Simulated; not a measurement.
# YbGe2Ru2 (I4/mmm): notebook, part 2 of 2

### Step 4. Single point, PBEsol, collinear spin, ferromagnetic start

input.yaml reads:

```yaml
crystal:
  lattice:
    - [-2.1015, 2.1015, 4.8815]
    - [2.1015, -2.1015, 4.8815]
    - [2.1015, 2.1015, -4.8815]
  atoms:
    - { symbol: Yb, position: [0.0, 0.0, 0.0], spin: 0.5 }
    - { symbol: Ru, position: [0.25, 0.75, 0.5], spin: 0.5 }
    - { symbol: Ru, position: [0.75, 0.25, 0.5], spin: 0.5 }
    - { symbol: Ge, position: [0.625, 0.625, 0.0] }
    - { symbol: Ge, position: [0.375, 0.375, 0.0] }
hamiltonian:
  xc: pbesol
  pseudopotentials: { kind: paw }
magnetization:
  spin_polarized: true
  initial_magnetization: 1.5
  spin_locking: { lock_magnetization: hard }
kpoints:
  mp_grid: { grid: [8, 8, 8] }
scf:
  occupations: { method: fermi_dirac, width: 0.05 }
  lower_state_search: "off"
output:
  forces: true
  stress: true
  eigenvalues: true
```

Potentials or basis: built-in PAW.

Run with:

```sh
dft run input.yaml --threads 2 --pin off --max-ram 5632MiB --backend cpu --events-out ev --progress --plain --runs-dir out
```

Output:

```text
Warning: output.stress: scf.convergence.dr2_threshold = 1e-7 eV (the SCF's general default) is looser than the 5e-10 eV advised for a printed stress (1e-10 eV for each atom of the cell: 5). What an SCF threshold leaves in a stress goes as its square root, and in the free energy as the threshold itself, and one threshold admits the most on a small cell: of the crystals measured, under no hybrid functional and no lock of the moments, on runs that ended without the residual-converged pass, on stresses that held no estimate of that error, the worst erred by over 100 MPa in a component at 1e-7 eV an atom and by under 5 at 1e-10. Set scf.convergence.dr2_threshold to 5e-10 eV or tighter. The threshold is an SCF's pass mark: one that does not reach it within its budget of iterations ends unconverged, or closes short of it on a stop that the run arms, and scf.convergence.dr2_threshold's page says what that costs each kind of run
Warning: RAYON_NUM_THREADS=2 ignored (pool sized by the plan → 2); use --threads N
[... 8 set-up lines as earlier in the session ...]
Crystal: 5 atoms, lattice volume = 86.233 Å³
Basis set: ecut = 420 eV, 1661 PW (Γ), exchange–correlation on 80×80×80 points (8 copies of the dense FFT grid, shifted against one another)
Bands: 52, of which v1, the nominal top of the filled ones, is band 42 counted from 1 (41 counted from 0)
[... 2 set-up lines as earlier in the session ...]
Magnetic group: BNS 139.531 (UNI 1191), of the structure as read, at distance tolerance 4.4e-5 Å
k-points: 59 of 512
[... 11 set-up lines as earlier in the session ...]
Starting moments: Σ|m| = 1.5 μB on 3 of 5 sites
Initial wavefunctions: pseudopotential atomic-orbital guess
Functional: x = pbesol(κ = 0.804, μ = 0.12345679012345678), c = pbesol(β = 0.046)
SCF iter   1: F=—  HF=-33821.246303 eV  |F-HF|=—  |Δ(HF+E_count)|=         —  Δρ=1.48e-1 (↑5.12e-2 ↓1.48e-1)  dr2=3.20e1  dr2_m=2.71e0  M=1.500 μB ∫|m|=1.632 μB  β_m=0.30  ethr=3.10e-3  ⟨swp⟩=6.2  Hψ=21879  notcnv=0  defer=8
preconditioner: auto → Kerker (q_TF=auto, 2.716 Å⁻¹)  [metal: Δε(μ)=0.001 eV  Ē_g=14.719 eV  σ=0.050 eV  W_gap=0.01  n_scr=32 (ndim 8)  ℏωp=32.5 eV  f_vac=0.000  D(μ)=22.20/eV (n_scr^D=470)]
spin=Collinear: Kerker preconditioning applied to the charge; magnetization (m = ρ↑ − ρ↓) channel mixes plain (no charge-response kernel on spin).
[... 18 lines left out ...]
SCF iter  19: F=-33819.081786 eV  HF=-33819.081786 eV  |F-HF|=3.57e-10  |Δ(HF+E_count)|=   1.03e-9  Δρ=4.35e-7 (↑3.37e-7 ↓4.35e-7)  dr2=2.61e-10  dr2_m=3.09e-11  M=1.500 μB ∫|m|=1.503 μB  ethr=3.00e-11  ⟨swp⟩=2.3  Hψ=16324  notcnv=0
SCF 1 converged in 19 iterations: F = -33819.081786 eV  dr2 = 2.61e-10
SCF converged after 19 iterations
Stability checked in part: among states of this total moment the steps that led to this state did not find it unstable. No probe was made; neither looks for a lower state of another moment (fixed_total_moment; see scf.lower_state_search)
Magnetization: 1.5000 μB (42.7500 up, 41.2500 down)
Absolute magnetization: 1.5036 μB (∫|ρ↑−ρ↓|, with the PAW one-centre terms)
Spin contamination: 0.0021 ħ² per cell (⟨S²⟩ above its minimum at these occupations)
Per-site moments (μB) at R_I (Å): [(0.42526194913334614, 1.3252694589592326), (0.3597958987950336, 1.0024358877871118), (0.3597958987950336, 1.0024358877871118), (0.016029891922757642, 1.0024358877871118), (0.01602989192275765, 1.0024358877871118)]
Free energy (F): -33819.081786 eV
Harris-Foulkes:  -33819.081786 eV  (|F-HF|=3.57e-10)
Internal energy: -33819.020896 eV  (E = F + TS)
E sigma→0 (E₀):  -33819.051341 eV
Entropy (-TS):   -0.060890 eV (-12.178 meV/atom)
Fermi energy:    16.355112 (↑ 16.661133, ↓ 16.049090) eV
--- Per-component energies (eV) ---
  E_band       = -247.227429
  E_kinetic    = 1620.823778
  E_local      = -12502.529308  (includes V_loc(G=0)·N_el)
  E_nonlocal   = 2076.751655
  E_hartree    = 5162.003823
  E_xc         = -696.922605
  E_vxc        = -817.490672  (∫ρ·V_xc dr)
  E_paw        = -17989.276389  (= ΣΔE_a)
  E_vpaw       = -948.790147  (= ΣTr[D̂ρ^β])
  E_aug_tail   = 0.000219  (compensation charges beyond the density's cutoff)
  E_ewald      = -11493.343728
  E_core_change = 3.471658  (= ΣΔE_core)
  E_smearing   = -0.060890  (= −TS)
  E_closure    = 0.000000  (closes the sum)
  Σ components = -33819.081786   (vs F -33819.081786, Δ=0.00e0)
--- Forces (eV/Å), atoms counted from 1 ---
  atom   1  Yb     0.00000000     0.00000000     0.00000000
  atom   2  Ru     0.00000000    -0.00000000     0.00000000
  atom   3  Ru     0.00000000    -0.00000000     0.00000000
  atom   4  Ge     0.00000000    -0.00000000     0.56229461
  atom   5  Ge    -0.00000000     0.00000000    -0.56229461
  max |Σ_I F_I| component: 1.11e-16 eV/Å
--- Stress (GPa, compression-positive) ---
       -1.959042       0.000000       0.000000
        0.000000      -1.959042       0.000000
        0.000000       0.000000       3.972961
  P = ⅓ Tr σ = 0.0183 GPa (0.183 kbar)
--- Band table (eV; the first three rows and the last of 118) ---
  k-point 0 ↑: bands = ["-55.8359", "-55.8018", "-35.2329", "-26.0477", "-26.0477", "-25.8527", "-25.8527", "-25.8293", "-25.7833", "-7.8025", "-7.7325", "-7.7325", "-7.6435", "-7.6386", "-7.6271", "-7.6151", "-7.6151", "-7.6052", "-7.5896", "-7.4586", "-7.4586", "-7.3910", "5.1121", "8.3435", "10.7035", "12.3093", "12.3093", "12.7717", "14.0559", "14.6872", "14.6872", "15.0868", "15.4391", "15.4391", "15.5503", "15.5525", "15.5654", "15.5879", "15.5879", "15.8957", "16.1884", "16.1884", "16.1989", "16.9400", "17.5152", "19.5274", "19.5274", "19.7898", "20.5048", "21.5615", "23.1021", "23.6165"]
  k-point 1 ↑: bands = ["-55.8334", "-55.8042", "-35.2327", "-26.0517", "-26.0166", "-25.8857", "-25.8499", "-25.8256", "-25.7864", "-7.8033", "-7.7361", "-7.7268", "-7.6446", "-7.6443", "-7.6379", "-7.6186", "-7.6168", "-7.6072", "-7.5811", "-7.4620", "-7.4563", "-7.3951", "5.3398", "8.4164", "10.9495", "11.8770", "12.4649", "13.0020", "13.6817", "14.1878", "15.1119", "15.1456", "15.2863", "15.4065", "15.5368", "15.5581", "15.5738", "15.5773", "15.6254", "15.7550", "15.8691", "15.9301", "16.1152", "16.7697", "17.8643", "18.3753", "20.1483", "20.1955", "21.3291", "22.1341", "22.6681", "23.1963"]
  k-point 2 ↑: bands = ["-55.8273", "-55.8102", "-35.2321", "-26.0614", "-25.9646", "-25.9412", "-25.8430", "-25.8167", "-25.7939", "-7.8046", "-7.7454", "-7.7217", "-7.6665", "-7.6450", "-7.6360", "-7.6266", "-7.6210", "-7.6148", "-7.5651", "-7.4706", "-7.4608", "-7.3977", "5.8717", "8.5841", "10.9547", "11.9892", "12.8511", "12.9364", "13.4073", "13.4280", "14.8984", "15.0391", "15.1787", "15.4095", "15.4192", "15.5474", "15.5480", "15.5508", "15.6244", "15.6800", "15.6820", "15.6919", "15.9456", "16.5158", "17.8716", "18.1191", "20.5500", "21.4289", "21.5719", "21.9786", "22.0317", "23.3065"]
  k-point 58 ↓: bands = ["-55.5556", "-55.5212", "-35.0630", "-25.7565", "-25.7565", "-25.5594", "-25.5594", "-25.5322", "-25.4861", "-7.7949", "-7.7191", "-7.7191", "-7.6449", "-7.6233", "-7.6141", "-7.6103", "-7.6103", "-7.6097", "-7.5554", "-7.3347", "-7.3347", "-7.2839", "6.1251", "7.0209", "11.0095", "12.7235", "12.7235", "12.9819", "13.7992", "14.1094", "14.1094", "14.4725", "15.7647", "15.7647", "15.7933", "15.8015", "15.8442", "15.9007", "15.9007", "16.5452", "16.8495", "16.8495", "17.7379", "17.7950", "19.3321", "19.9852", "20.1988", "20.5735", "21.6308", "21.6308", "22.6607", "22.6607"]
```

Run time: 37 s. Hardware: 2 threads of Arm Neoverse V1, shared host; peak memory 0.68 GiB.

Results:

| Property | Result |
| --- | --- |
| Free energy | -33819.0818 eV |
| Pressure | 0.0 GPa |
| Largest force | 0.562 eV/Å |
| Net moment | 1.50 μB per cell |
| Absolute moment | 1.50 μB per cell |
| Site moments | Yb +0.43; Ru +0.36; Ge +0.02 μB |

Forces on the atoms (eV/Å):
```
Yb   0.000  0.000  0.000
Ru   0.000  0.000  0.000
Ru   0.000  0.000  0.000
Ge   0.000  0.000  0.562
Ge   0.000  0.000 -0.562
```

Caveat: spin-orbit coupling is left out, which moves the levels of the heavy elements; the cell's inner coordinates are idealised or old, which leaves forces on the atoms; the total moment is fixed, so each spin has its own Fermi level; without U or exact exchange the f levels are misplaced, which can close gaps and shift moments and volumes; the PAW data sets come from PBE, with cores solved anew for the run's functional, which leaves a small shift of forces and pressure; the thresholds are loose for stress. The state reached can hang on the start; a lower one may exist.

### Step 5. Single point, PBEsol, collinear spin, ferromagnetic start

Changes to input.yaml since step 4:

```diff
@@ -6,5 +6,5 @@
   atoms:
-    - { symbol: Yb, position: [0.0, 0.0, 0.0], spin: 0.5 }
-    - { symbol: Ru, position: [0.25, 0.75, 0.5], spin: 0.5 }
-    - { symbol: Ru, position: [0.75, 0.25, 0.5], spin: 0.5 }
+    - { symbol: Yb, position: [0.0, 0.0, 0.0], spin: 0.7333333333 }
+    - { symbol: Ru, position: [0.25, 0.75, 0.5], spin: 0.7333333333 }
+    - { symbol: Ru, position: [0.75, 0.25, 0.5], spin: 0.7333333333 }
     - { symbol: Ge, position: [0.625, 0.625, 0.0] }
@@ -16,3 +16,3 @@
   spin_polarized: true
-  initial_magnetization: 1.5
+  initial_magnetization: 2.2
   spin_locking: { lock_magnetization: hard }
```

Run with:

```sh
dft run input.yaml --threads 2 --pin off --max-ram 5632MiB --backend cpu --events-out ev --progress --plain --runs-dir out
```

Wall time 38 s (2 threads of Arm Neoverse V1, shared host); peak memory 0.67 GiB.

Results (log left out):

```yaml
Free_energy: -33818.7880 eV
Pressure: 0.5 GPa
Largest_force: 0.245 eV/Å
Net_moment: 2.20 μB per cell
Absolute_moment: 2.20 μB per cell
Site_moments: Yb +0.53; Ru +0.54; Ge +0.03 μB
```

Forces in eV/Å, atoms in the order of the input:
```
Yb   0.000  0.000  0.000
Ru   0.000  0.000  0.000
Ru   0.000  0.000  0.000
Ge   0.000  0.000  0.245
Ge   0.000  0.000 -0.245
```

Stress tensor (GPa, compression positive):
```
-2.06  0.00  0.00
 0.00 -2.06  0.00
 0.00  0.00  5.65
```

Caveat: spin-orbit coupling is left out, which moves the levels of the heavy elements; the cell's inner coordinates are idealised or old, which leaves forces on the atoms; the total moment is fixed, so each spin has its own Fermi level; without U or exact exchange the f levels are misplaced, which can close gaps and shift moments and volumes; the PAW data sets come from PBE, with cores solved anew for the run's functional, which leaves a small shift of forces and pressure; the thresholds are loose for stress. The state reached can hang on the start; a lower one may exist.

### Step 6. Single point, PBEsol, collinear spin, ferromagnetic start

input.yaml reads:

```yaml
crystal:
  lattice:
    - [-2.1015, 2.1015, 4.8815]
    - [2.1015, -2.1015, 4.8815]
    - [2.1015, 2.1015, -4.8815]
  atoms:
    - { symbol: Yb, position: [0.0, 0.0, 0.0], spin: 1.0 }
    - { symbol: Ru, position: [0.25, 0.75, 0.5], spin: 1.0 }
    - { symbol: Ru, position: [0.75, 0.25, 0.5], spin: 1.0 }
    - { symbol: Ge, position: [0.625, 0.625, 0.0] }
    - { symbol: Ge, position: [0.375, 0.375, 0.0] }
hamiltonian:
  xc: pbesol
  pseudopotentials: { kind: paw }
magnetization:
  spin_polarized: true
  initial_magnetization: 3.0
  spin_locking: { lock_magnetization: hard }
kpoints:
  mp_grid: { grid: [8, 8, 8] }
scf:
  occupations: { method: fermi_dirac, width: 0.05 }
  lower_state_search: "off"
output:
  forces: true
  stress: true
  eigenvalues: true
```

Potentials or basis: built-in PAW.

Run with:

```sh
dft run input.yaml --threads 2 --pin off --max-ram 5632MiB --backend cpu --events-out ev --progress --plain --runs-dir out
```

Output:

```text
Warning: output.stress: scf.convergence.dr2_threshold = 1e-7 eV (the SCF's general default) is looser than the 5e-10 eV advised for a printed stress (1e-10 eV for each atom of the cell: 5). What an SCF threshold leaves in a stress goes as its square root, and in the free energy as the threshold itself, and one threshold admits the most on a small cell: of the crystals measured, under no hybrid functional and no lock of the moments, on runs that ended without the residual-converged pass, on stresses that held no estimate of that error, the worst erred by over 100 MPa in a component at 1e-7 eV an atom and by under 5 at 1e-10. Set scf.convergence.dr2_threshold to 5e-10 eV or tighter. The threshold is an SCF's pass mark: one that does not reach it within its budget of iterations ends unconverged, or closes short of it on a stop that the run arms, and scf.convergence.dr2_threshold's page says what that costs each kind of run
Warning: RAYON_NUM_THREADS=2 ignored (pool sized by the plan → 2); use --threads N
[... 8 set-up lines as earlier in the session ...]
Crystal: 5 atoms, lattice volume = 86.233 Å³
Basis set: ecut = 420 eV, 1661 PW (Γ), exchange–correlation on 80×80×80 points (8 copies of the dense FFT grid, shifted against one another)
Bands: 53, of which v1, the nominal top of the filled ones, is band 42 counted from 1 (41 counted from 0)
[... 2 set-up lines as earlier in the session ...]
Magnetic group: BNS 139.531 (UNI 1191), of the structure as read, at distance tolerance 4.4e-5 Å
k-points: 59 of 512
[... 11 set-up lines as earlier in the session ...]
Starting moments: Σ|m| = 3 μB on 3 of 5 sites
[... 2 set-up lines as earlier in the session ...]
SCF iter   1: F=—  HF=-33821.150615 eV  |F-HF|=—  |Δ(HF+E_count)|=         —  Δρ=2.09e-1 (↑5.35e-2 ↓2.09e-1)  dr2=5.20e1  dr2_m=7.03e0  M=3.000 μB ∫|m|=3.070 μB  β_m=0.30  ethr=3.10e-3  ⟨swp⟩=6.2  Hψ=22454  notcnv=0  defer=10
preconditioner: auto → Kerker (q_TF=auto, 2.716 Å⁻¹)  [metal: Δε(μ)=0.001 eV  Ē_g=15.032 eV  σ=0.050 eV  W_gap=0.00  n_scr=32 (ndim 8)  ℏωp=32.5 eV  f_vac=0.000  D(μ)=26.30/eV (n_scr^D=582)]
spin=Collinear: Kerker preconditioning applied to the charge; magnetization (m = ρ↑ − ρ↓) channel mixes plain (no charge-response kernel on spin).
[... 18 lines left out ...]
SCF 1 converged in 19 iterations: F = -33818.252113 eV  dr2 = 1.01e-8
SCF converged after 19 iterations
Stability checked in part: among states of this total moment the steps that led to this state did not find it unstable. No probe was made; neither looks for a lower state of another moment (fixed_total_moment; see scf.lower_state_search)
Magnetization: 3.0000 μB (43.5000 up, 40.5000 down)
Absolute magnetization: 3.0013 μB (∫|ρ↑−ρ↓|, with the PAW one-centre terms)
Spin contamination: 0.0049 ħ² per cell (⟨S²⟩ above its minimum at these occupations)
Per-site moments (μB) at R_I (Å): [(0.6221319619024163, 1.3252694589592326), (0.7571734907948845, 1.0024358877871118), (0.7571734907948845, 1.0024358877871118), (0.048471000846649834, 1.0024358877871118), (0.04847100084664979, 1.0024358877871118)]
Free energy (F): -33818.252113 eV
Harris-Foulkes:  -33818.252113 eV  (|F-HF|=7.83e-9)
Internal energy: -33818.181021 eV  (E = F + TS)
E sigma→0 (E₀):  -33818.216567 eV
Entropy (-TS):   -0.071092 eV (-14.218 meV/atom)
Fermi energy:    16.591002 (↑ 17.360092, ↓ 15.821913) eV
--- Per-component energies (eV) ---
  E_band       = -254.458487
  E_kinetic    = 1621.841453
  E_local      = -12491.161324  (includes V_loc(G=0)·N_el)
  E_nonlocal   = 2072.845753
  E_hartree    = 5152.392872
  E_xc         = -697.429668
  E_vxc        = -818.147604  (∫ρ·V_xc dr)
  E_paw        = -17986.798257  (= ΣΔE_a)
  E_vpaw       = -944.617841  (= ΣTr[D̂ρ^β])
  E_aug_tail   = 0.000219  (compensation charges beyond the density's cutoff)
  E_ewald      = -11493.343728
  E_core_change = 3.471658  (= ΣΔE_core)
  E_smearing   = -0.071092  (= −TS)
  E_closure    = 0.000000  (closes the sum)
  Σ components = -33818.252113   (vs F -33818.252113, Δ=0.00e0)
--- Forces (eV/Å), atoms counted from 1 ---
  atom   1  Yb     0.00000000     0.00000000     0.00000000
  atom   2  Ru     0.00000000     0.00000000     0.00000000
  atom   3  Ru     0.00000000     0.00000000     0.00000000
  atom   4  Ge     0.00000000     0.00000000    -0.14982551
  atom   5  Ge     0.00000000     0.00000000     0.14982551
  max |Σ_I F_I| component: 3.12e-17 eV/Å
--- Stress (GPa, compression-positive) ---
       -1.505518       0.000000      -0.000000
        0.000000      -1.505518      -0.000000
        0.000000      -0.000000       8.114972
  P = ⅓ Tr σ = 1.7013 GPa (17.013 kbar)
--- Band table (eV; the first three rows and the last of 118) ---
  k-point 0 ↑: bands = ["-56.1307", "-56.0968", "-35.4105", "-26.3517", "-26.3517", "-26.1581", "-26.1581", "-26.1187", "-26.0731", "-7.7855", "-7.7310", "-7.7310", "-7.6465", "-7.6294", "-7.6244", "-7.6109", "-7.5988", "-7.5988", "-7.5888", "-7.5616", "-7.5616", "-7.4827", "5.0654", "8.2252", "10.5905", "12.1296", "12.1296", "12.5349", "13.9005", "14.4850", "14.4850", "14.8179", "15.1179", "15.1179", "15.2509", "15.2589", "15.2834", "15.2834", "15.4079", "15.6127", "15.8906", "16.0259", "16.0259", "16.8811", "17.2328", "19.4194", "19.4194", "19.6832", "20.4683", "21.4741", "22.9182", "23.4883", "23.4982"]
  k-point 1 ↑: bands = ["-56.1282", "-56.0992", "-35.4102", "-26.3557", "-26.3209", "-26.1908", "-26.1553", "-26.1150", "-26.0762", "-7.7871", "-7.7367", "-7.7229", "-7.6494", "-7.6440", "-7.6311", "-7.6236", "-7.6005", "-7.5976", "-7.5872", "-7.5618", "-7.5399", "-7.4893", "5.2955", "8.3036", "10.8346", "11.7175", "12.2925", "12.7657", "13.4811", "14.0350", "14.8819", "14.9237", "15.0160", "15.0894", "15.2553", "15.2677", "15.2717", "15.2732", "15.3382", "15.5429", "15.5900", "15.6259", "15.9621", "16.6798", "17.6219", "18.2599", "20.0607", "20.1005", "21.2531", "21.9892", "22.5930", "23.0634", "24.2963"]
  k-point 2 ↑: bands = ["-56.1222", "-56.1052", "-35.4097", "-26.3653", "-26.2692", "-26.2460", "-26.1485", "-26.1062", "-26.0836", "-7.7897", "-7.7511", "-7.7069", "-7.6945", "-7.6523", "-7.6327", "-7.6217", "-7.6049", "-7.6009", "-7.5668", "-7.5643", "-7.5303", "-7.5003", "5.8353", "8.4835", "10.8260", "11.8599", "12.7009", "12.7916", "13.1782", "13.1918", "14.6581", "14.8216", "14.8818", "15.1250", "15.1668", "15.2406", "15.2411", "15.2509", "15.3127", "15.3719", "15.4160", "15.4598", "15.8028", "16.3758", "17.7296", "17.8799", "20.4755", "21.3476", "21.4485", "21.8658", "21.9139", "23.2098", "23.2746"]
  k-point 58 ↓: bands = ["-55.5385", "-55.5040", "-35.1677", "-25.7391", "-25.7391", "-25.5414", "-25.5414", "-25.4864", "-25.4403", "-7.7633", "-7.6913", "-7.6913", "-7.6191", "-7.5978", "-7.5900", "-7.5858", "-7.5823", "-7.5823", "-7.5325", "-7.3790", "-7.3666", "-7.3666", "6.2421", "7.0055", "11.0415", "12.7788", "12.7788", "12.9746", "13.8529", "14.1673", "14.1673", "14.6115", "15.5586", "15.5586", "15.5673", "15.5914", "15.6154", "15.7029", "15.7029", "16.5621", "16.9012", "16.9012", "17.7522", "17.8677", "19.4404", "20.1455", "20.3086", "20.6344", "21.6598", "21.6598", "22.7142", "22.7142", "22.7858"]
```

It took 38 s on 2 threads of Arm Neoverse V1, shared host; peak memory 0.68 GiB.

Results:

* Free energy: -33818.2521 eV
* Pressure: 1.7 GPa
* Largest force: 0.150 eV/Å
* Net moment: 3.00 μB per cell
* Absolute moment: 3.00 μB per cell
* Site moments: Yb +0.62; Ru +0.76; Ge +0.05 μB

Forces on the atoms (eV/Å):
```
Yb   0.000  0.000  0.000
Ru   0.000  0.000  0.000
Ru   0.000  0.000  0.000
Ge   0.000  0.000 -0.150
Ge   0.000  0.000  0.150
```

Caveat: spin-orbit coupling is left out, which moves the levels of the heavy elements; the cell's inner coordinates are idealised or old, which leaves forces on the atoms; the total moment is fixed, so each spin has its own Fermi level; without U or exact exchange the f levels are misplaced, which can close gaps and shift moments and volumes; the PAW data sets come from PBE, with cores solved anew for the run's functional, which leaves a small shift of forces and pressure; the thresholds are loose for stress.

### Step 7. Overview

| spin | fixed moment (μB) | pressure (GPa) | moment (μB) | largest force (eV/Å) |
| --- | --- | --- | --- | --- |
| collinear, program default start | 0.0 | -0.4 | 0.00 | 0.80 |
| collinear, ferromagnetic start | 0.8 | -0.3 | 0.80 | 0.75 |
| collinear, ferromagnetic start | 1.5 | 0.0 | 1.50 | 0.56 |
| collinear, ferromagnetic start | 2.2 | 0.5 | 2.20 | 0.24 |
| collinear, ferromagnetic start | 3.0 | 1.7 | 3.00 | 0.15 |

Alike in all rows: task single point; level PBEsol; potentials or basis built-in PAW; cell as given; k mesh 8 × 8 × 8; cutoff (eV) 420; smearing fermi-dirac 0.05 eV.

Caveats: spin-orbit coupling is left out, which moves the levels of the heavy elements; the cell's inner coordinates are idealised or old, which leaves forces on the atoms; the total moment is fixed, so each spin has its own Fermi level; without U or exact exchange the f levels are misplaced, which can close gaps and shift moments and volumes; the PAW data sets come from PBE, with cores solved anew for the run's functional, which leaves a small shift of forces and pressure; the thresholds are loose for stress.

Absolute energies hang on the potentials; compare differences alone.
